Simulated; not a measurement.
# WC: single points about a listed cell

Aim: see how energy, forces, stress and gap of WC answer to moves of single atoms, random distortions, further strains and shifts, distortions that keep the symmetry, other functionals. Nothing is relaxed unless a step says so.

Method: DFT PBE, scalar-relativistic, plane waves, PAW.

1 further run of the same task is left out (set aside as unsound or not needed).

## (1) The starting structure

The structure is hexagonal, space group P-6m2 (No. 187). Conventional cell: a = 2.901 Å, b = 2.901 Å, c = 2.829 Å, α = 90.00°, β = 90.00°, γ = 120.00°. Around W (site symmetry -6m2) lie 6 C at 2.19 Å. C (site symmetry -6m2) has 6 W at 2.19 Å as nearest neighbours.

Structure file:

```cif
data_structure
_symmetry_space_group_name_H-M 'P-6m2'
_symmetry_Int_Tables_number 187
_cell_length_a 2.9005
_cell_length_b 2.9005
_cell_length_c 2.8290
_cell_angle_alpha 90.000
_cell_angle_beta 90.000
_cell_angle_gamma 120.000
_cell_volume 20.61
loop_
_atom_site_label
_atom_site_type_symbol
_atom_site_symmetry_multiplicity
_atom_site_Wyckoff_symbol
_atom_site_fract_x
_atom_site_fract_y
_atom_site_fract_z
_atom_site_occupancy
W1 W 1 a 0.00000 0.00000 0.00000 1
C1 C 1 f 0.66667 0.33333 0.50000 1
```

The structure comes from the Crystallography Open Database.

## (2) Functional and cell changed: r2SCAN

Against the listed cell: strain xx, yy, zz, yz, xz, xy = +3.1, +3.1, +6.1, +0.0, +0.0, +0.0 %.

File input.yaml:

```yaml
crystal:
  lattice:
    - [2.9898078752, 0.0, 0.0]
    - [-1.4949039376, 2.5892495724, 0.0]
    - [0.0, 0.0, 3.00097491]
  atoms:
    - { symbol: W, position: [0.0, 0.0, 0.0] }
    - { symbol: C, position: [0.6666666667, 0.3333333333, 0.5] }
basis:
  ecutwfc: 500
kpoints:
  mp_grid: { grid: [18, 18, 14] }
hamiltonian:
  xc: r2scan
scf:
  occupations: { method: gaussian, width: 0.1 }
output:
  forces: true
  stress: true
  eigenvalues: true
```

Run with:

```console
$ dft run input.yaml --threads 1 --pin off --max-ram 1331MiB --backend cpu --events-out ev --progress --plain --runs-dir out
```

Standard output, cut to the lines that bear on the results:

```text
Warning: RAYON_NUM_THREADS=1 ignored (pool sized by the plan → 1); use --threads N
[...]
Pseudopotentials: kind: paw
Pseudopotential: W, paw, valence charge 14, recommended cutoff 500 eV (meta_gga), W.paw
Pseudopotential: C, paw, valence charge 4, recommended cutoff 500 eV (meta_gga), C.paw
Functional definition: r2SCAN
[...]
Crystal: 2 atoms, lattice volume = 23.232 Å³
Basis set: ecut = 500 eV, 611 PW (Γ), exchange–correlation on 96×96×96 points (64 copies of the dense FFT grid, shifted against one another)
Bands: 13, of which v1, the nominal top of the filled ones, is band 9 counted from 1 (8 counted from 0)
Symmetry: 12 space group operations
Space group: P-6m2 (ITA 187), of the structure as read, at distance tolerance 2.9e-5 Å
k-points: 296 of 4536 (time reversal used)
[...]
SCF iter   1: F=—  HF=-10648.929657 eV  |F-HF|=—  |Δ(HF+E_count)|=         —  Δρ=9.03e-3  dr2=5.05e-3  dr2_τ=1.21e-1  ethr=1.77e-3  ⟨swp⟩=5.7  Hψ=20301  notcnv=0
[...]
SCF iter   7: F=-10648.991891 eV  HF=-10648.991891 eV  |F-HF|=1.94e-9  |Δ(HF+E_count)|=   4.20e-7  Δρ=4.97e-6  dr2=4.80e-9  dr2_τ=4.96e-10  ethr=5.56e-10  ⟨swp⟩=6.3  Hψ=18995  notcnv=0
[...]
SCF converged after 7 iterations
Free energy (F): -10648.991891 eV
[...]
E sigma→0 (E₀):  -10648.991311 eV
Entropy (-TS):   -0.001160 eV (-0.580 meV/atom)
Fermi energy:    17.890400 eV
[...]
--- Forces (eV/Å), atoms counted from 1 ---
  atom   1  W     -0.00000000     0.00000000     0.00000000
  atom   2  C      0.00000000     0.00000000     0.00000000
[...]
--- Stress (GPa, compression-positive) ---
      -27.933616       0.000000       0.000000
       -0.000000     -27.933616       0.000000
        0.000000       0.000000     -51.485503
  P = ⅓ Tr σ = -35.7842 GPa (-357.842 kbar)
--- Band table (eV; the first three rows and the last of 296) ---
  k-point 0: bands = ["-58.2119", "-21.6085", "-21.4574", "-21.4574", "3.5791", "13.9995", "15.0774", "15.0774", "17.7300", "20.7745", "20.7745", "23.1299", "23.1299"]
[...]
```

It took 31 s on 1 thread of an x86-64 CPU, shared host; peak memory 0.5 GiB.

## (3) A change within the space group

Against the listed cell: strain xx, yy, zz, yz, xz, xy = +7.8, +7.8, -1.2, +0.0, +0.0, +0.0 %.

File input.yaml:

```yaml
crystal:
  lattice:
    - [3.1268565681, 0.0, 0.0]
    - [-1.563428284, 2.7079372219, 0.0]
    - [0.0, 0.0, 2.79516516]
  atoms:
    - { symbol: W, position: [0.0, 0.0, 0.0] }
    - { symbol: C, position: [0.6666666667, 0.3333333333, 0.5] }
basis:
  ecutwfc: 420
kpoints:
  mp_grid: { grid: [18, 18, 14] }
hamiltonian:
  xc: pbe
scf:
  occupations: { method: gaussian, width: 0.1 }
output:
  forces: true
  stress: true
  eigenvalues: true
```

Run with:

```console
$ dft run input.yaml --threads 1 --pin off --max-ram 1331MiB --backend cpu --events-out ev --progress --plain --runs-dir out
```

Standard output, cut to the lines that bear on the results:

```text
Warning: RAYON_NUM_THREADS=1 ignored (pool sized by the plan → 1); use --threads N
[...]
[... 1 set-up line as earlier in the session ...]
Pseudopotential: W, paw, valence charge 14, recommended cutoff 420 eV (normal), W.paw
Pseudopotential: C, paw, valence charge 4, recommended cutoff 420 eV (normal), C.paw
Functional definition: PBE
[...]
Crystal: 2 atoms, lattice volume = 23.668 Å³
Basis set: ecut = 420 eV, 465 PW (Γ), exchange–correlation on 48×48×40 points (8 copies of the dense FFT grid, shifted against one another)
Bands: 13, of which v1, the nominal top of the filled ones, is band 9 counted from 1 (8 counted from 0)
[... 2 set-up lines as earlier in the session ...]
k-points: 296 of 4536 (time reversal used)
[...]
SCF iter   1: F=—  HF=-10635.588879 eV  |F-HF|=—  |Δ(HF+E_count)|=         —  Δρ=7.63e-3  dr2=7.38e-3  ethr=1.77e-3  ⟨swp⟩=5.3  Hψ=18633  notcnv=0
[...]
SCF iter   6: F=-10635.591098 eV  HF=-10635.591098 eV  |F-HF|=5.31e-10  |Δ(HF+E_count)|=   1.07e-8  Δρ=3.54e-6  dr2=9.51e-10  ethr=1.75e-10  ⟨swp⟩=2.2  Hψ=13388  notcnv=0
[...]
SCF converged after 6 iterations
Free energy (F): -10635.591098 eV
[...]
E sigma→0 (E₀):  -10635.589830 eV
Entropy (-TS):   -0.002536 eV (-1.268 meV/atom)
Fermi energy:    17.735809 eV
[...]
--- Forces (eV/Å), atoms counted from 1 ---
  atom   1  W      0.00000000     0.00000000     0.00000000
  atom   2  C      0.00000000     0.00000000     0.00000000
[...]
--- Stress (GPa, compression-positive) ---
      -44.509360      -0.000000       0.000000
       -0.000000     -44.509360       0.000000
        0.000000       0.000000      -2.851123
  P = ⅓ Tr σ = -30.6233 GPa (-306.233 kbar)
--- Band table (eV; the first three rows and the last of 296) ---
  k-point 0: bands = ["-56.5133", "-20.5500", "-20.5500", "-20.3646", "4.1408", "14.0224", "14.2818", "14.2818", "18.5829", "20.5620", "20.5620", "22.4657", "22.8587"]
[...]
```

It took 15 s on 1 thread of an x86-64 CPU, shared host; peak memory 0.41 GiB.

## (4) A distortion of lower symmetry

What differs from the listed cell: strain xx, yy, zz, yz, xz, xy = -0.5, -0.5, +5.5, +0.0, +0.0, +0.0 %; atoms moved by 0.06 Å root mean square, at most 0.06 Å.

File input.yaml:

```yaml
crystal:
  lattice:
    - [2.8862019639, 0.0, 0.0]
    - [-1.443100982, 2.4995242212, 0.0]
    - [0.0, 0.0, 2.98479303]
  atoms:
    - { symbol: W, position: [0.0, 0.0, -0.0212089077] }
    - { symbol: C, position: [0.6666666667, 0.3333333333, 0.5212089077] }
basis:
  ecutwfc: 420
kpoints:
  mp_grid: { grid: [18, 18, 14] }
hamiltonian:
  xc: pbe
scf:
  occupations: { method: gaussian, width: 0.1 }
output:
  forces: true
  stress: true
  eigenvalues: true
```

Run with:

```console
$ dft run input.yaml --threads 1 --pin off --max-ram 1331MiB --backend cpu --events-out ev --progress --plain --runs-dir out
```

Standard output, cut to the lines that bear on the results:

```text
Warning: RAYON_NUM_THREADS=1 ignored (pool sized by the plan → 1); use --threads N
[...]
[... 4 set-up lines as earlier in the session ...]
[...]
Crystal: 2 atoms, lattice volume = 21.533 Å³
Basis set: ecut = 420 eV, 405 PW (Γ), exchange–correlation on 40×40×40 points (8 copies of the dense FFT grid, shifted against one another)
Bands: 13, of which v1, the nominal top of the filled ones, is band 9 counted from 1 (8 counted from 0)
Symmetry: 6 space group operations
Space group: P3m1 (ITA 156), of the structure as read, at distance tolerance 2.8e-5 Å
k-points: 458 of 4536 (time reversal used)
[...]
SCF iter   1: F=—  HF=-10635.856216 eV  |F-HF|=—  |Δ(HF+E_count)|=         —  Δρ=7.45e-3  dr2=3.50e-3  ethr=1.77e-3  ⟨swp⟩=5.1  Hψ=29085  notcnv=0
[...]
SCF iter   6: F=-10635.859276 eV  HF=-10635.859276 eV  |F-HF|=1.05e-8  |Δ(HF+E_count)|=   7.00e-8  Δρ=8.24e-6  dr2=1.48e-8  ethr=5.56e-10  ⟨swp⟩=5.1  Hψ=22261  notcnv=0
[...]
SCF converged after 6 iterations
Free energy (F): -10635.859276 eV
[...]
E sigma→0 (E₀):  -10635.858616 eV
Entropy (-TS):   -0.001319 eV (-0.660 meV/atom)
Fermi energy:    19.653056 eV
[...]
--- Forces (eV/Å), atoms counted from 1 ---
  atom   1  W      0.00000000     0.00000000     1.21983402
  atom   2  C     -0.00000000     0.00000000    -1.21975485
[...]
--- Stress (GPa, compression-positive) ---
        5.817570       0.000000      -0.000000
       -0.000000       5.817570      -0.000000
       -0.000000      -0.000000     -30.941428
  P = ⅓ Tr σ = -6.4354 GPa (-64.354 kbar)
--- Band table (eV; the first three rows and the last of 458) ---
  k-point 0: bands = ["-54.2718", "-18.3945", "-18.1336", "-18.1336", "5.5947", "15.2955", "16.8237", "16.8237", "19.5420", "22.6141", "22.6141", "25.1343", "25.1343"]
[...]
```

Run time: 22 s. Hardware: 1 thread of an x86-64 CPU, shared host; peak memory 0.46 GiB.

Sizes of the forces (eV/Å): W1 1.22, C2 1.22.

## (5) Functional and cell changed: r2SCAN

The change: strain xx, yy, zz, yz, xz, xy = +1.5, +1.5, +1.5, +0.0, +0.0, +0.0 %.

File input.yaml:

```yaml
crystal:
  lattice:
    - [2.9437189074, 0.0, 0.0]
    - [-1.4718594537, 2.5493353554, 0.0]
    - [0.0, 0.0, 2.8711521]
  atoms:
    - { symbol: W, position: [0.0, 0.0, 0.0] }
    - { symbol: C, position: [0.6666666667, 0.3333333333, 0.5] }
basis:
  ecutwfc: 500
kpoints:
  mp_grid: { grid: [18, 18, 14] }
hamiltonian:
  xc: r2scan
scf:
  occupations: { method: gaussian, width: 0.1 }
output:
  forces: true
  stress: true
  eigenvalues: true
```

Run with:

```console
$ dft run input.yaml --threads 1 --pin off --max-ram 1331MiB --backend cpu --events-out ev --progress --plain --runs-dir out
```

Standard output, cut to the lines that bear on the results:

```text
Warning: RAYON_NUM_THREADS=1 ignored (pool sized by the plan → 1); use --threads N
[...]
[... 4 set-up lines as earlier in the session ...]
[...]
Crystal: 2 atoms, lattice volume = 21.547 Å³
Basis set: ecut = 500 eV, 539 PW (Γ), exchange–correlation on 96×96×96 points (64 copies of the dense FFT grid, shifted against one another)
Bands: 13, of which v1, the nominal top of the filled ones, is band 9 counted from 1 (8 counted from 0)
[... 1 set-up line as earlier in the session ...]
Space group: P-6m2 (ITA 187), of the structure as read, at distance tolerance 2.8e-5 Å
k-points: 296 of 4536 (time reversal used)
[...]
the search or the solves at the SCF's close seem to have found levels that the self-consistency loop had missed (the run counts 1). By its estimate they hold under 1e-12 electrons; where the run keeps them, the occupations were computed again with them
[...]
SCF converged after 6 iterations
Free energy (F): -10649.294032 eV
[...]
E sigma→0 (E₀):  -10649.293334 eV
Entropy (-TS):   -0.001398 eV (-0.699 meV/atom)
Fermi energy:    19.574677 eV
[...]
--- Forces (eV/Å), atoms counted from 1 ---
  atom   1  W      0.00000000     0.00000000     0.00000000
  atom   2  C      0.00000000     0.00000000     0.00000000
[...]
--- Stress (GPa, compression-positive) ---
      -11.783194       0.000000      -0.000000
        0.000000     -11.783194      -0.000000
       -0.000000      -0.000000     -14.848038
  P = ⅓ Tr σ = -12.8048 GPa (-128.048 kbar)
--- Band table (eV; the first three rows and the last of 296) ---
  k-point 0: bands = ["-56.3617", "-19.7104", "-19.6180", "-19.6180", "4.6568", "15.3263", "16.2666", "16.2666", "19.6874", "22.8321", "22.8321", "25.3283", "25.3283"]
[...]
```

Wall time 40 s (1 thread of an x86-64 CPU, shared host); peak memory 0.5 GiB.

## (6) One atom moved

What differs from the listed cell: atom 1 (W) moved by 0.15 Å.

File input.yaml:

```yaml
crystal:
  lattice:
    - [2.900501436, 0.0, 0.0]
    - [-1.450250718, 2.5119079273, 0.0]
    - [0.0, 0.0, 2.829]
  atoms:
    - { symbol: W, position: [0.0, 0.0, 0.0530222694] }
    - { symbol: C, position: [0.6666666667, 0.3333333333, 0.5] }
basis:
  ecutwfc: 420
kpoints:
  mp_grid: { grid: [15, 15, 14] }
hamiltonian:
  xc: pbe
scf:
  occupations: { method: gaussian, width: 0.1 }
output:
  forces: true
  stress: true
  eigenvalues: true
  populations: true
```

Run with:

```console
$ dft run input.yaml --threads 1 --pin off --max-ram 1331MiB --backend cpu --events-out ev --progress --plain --runs-dir out
```

Standard output, cut to the lines that bear on the results:

```text
Warning: RAYON_NUM_THREADS=1 ignored (pool sized by the plan → 1); use --threads N
[...]
[... 4 set-up lines as earlier in the session ...]
[...]
Crystal: 2 atoms, lattice volume = 20.612 Å³
Basis set: ecut = 420 eV, 405 PW (Γ), exchange–correlation on 40×40×40 points (8 copies of the dense FFT grid, shifted against one another)
Bands: 13, of which v1, the nominal top of the filled ones, is band 9 counted from 1 (8 counted from 0)
[... 1 set-up line as earlier in the session ...]
Space group: P3m1 (ITA 156), of the structure as read, at distance tolerance 2.7e-5 Å
k-points: 330 of 3150 (time reversal used)
[...]
SCF converged after 6 iterations
Free energy (F): -10635.880205 eV
[...]
E sigma→0 (E₀):  -10635.879319 eV
Entropy (-TS):   -0.001773 eV (-0.886 meV/atom)
Fermi energy:    20.774410 eV
[...]
--- Forces (eV/Å), atoms counted from 1 ---
  atom   1  W     -0.00000000     0.00000000    -2.27689650
  atom   2  C      0.00000000     0.00000000     2.27680572
[...]
--- Stress (GPa, compression-positive) ---
       12.796280       0.000000      -0.000000
        0.000000      12.796280       0.000000
       -0.000000       0.000000      14.989257
  P = ⅓ Tr σ = 13.5273 GPa (135.273 kbar)
--- Band table (eV; the first three rows and the last of 330) ---
  k-point 0: bands = ["-53.1219", "-17.1443", "-17.0527", "-17.0527", "6.2603", "16.1311", "17.2307", "17.2307", "21.2623", "23.8876", "23.8876", "26.7395", "26.7395"]
[...]
--- Löwdin populations: 2 sites ---
  site symbol       q [e]
     0      W     13.2084
     1      C      4.7103
  spilling = 0.004520 (of n_electrons = 18.000000)
```

Run time: 20 s. Hardware: 1 thread of an x86-64 CPU, shared host; peak memory 0.4 GiB.

Site by site:

```tsv
atom	Löwdin electrons
W1	13.21
C2	4.71
```

Sizes of the forces (eV/Å): W1 2.28, C2 2.28.

(Part 1 of 2 ends here.)
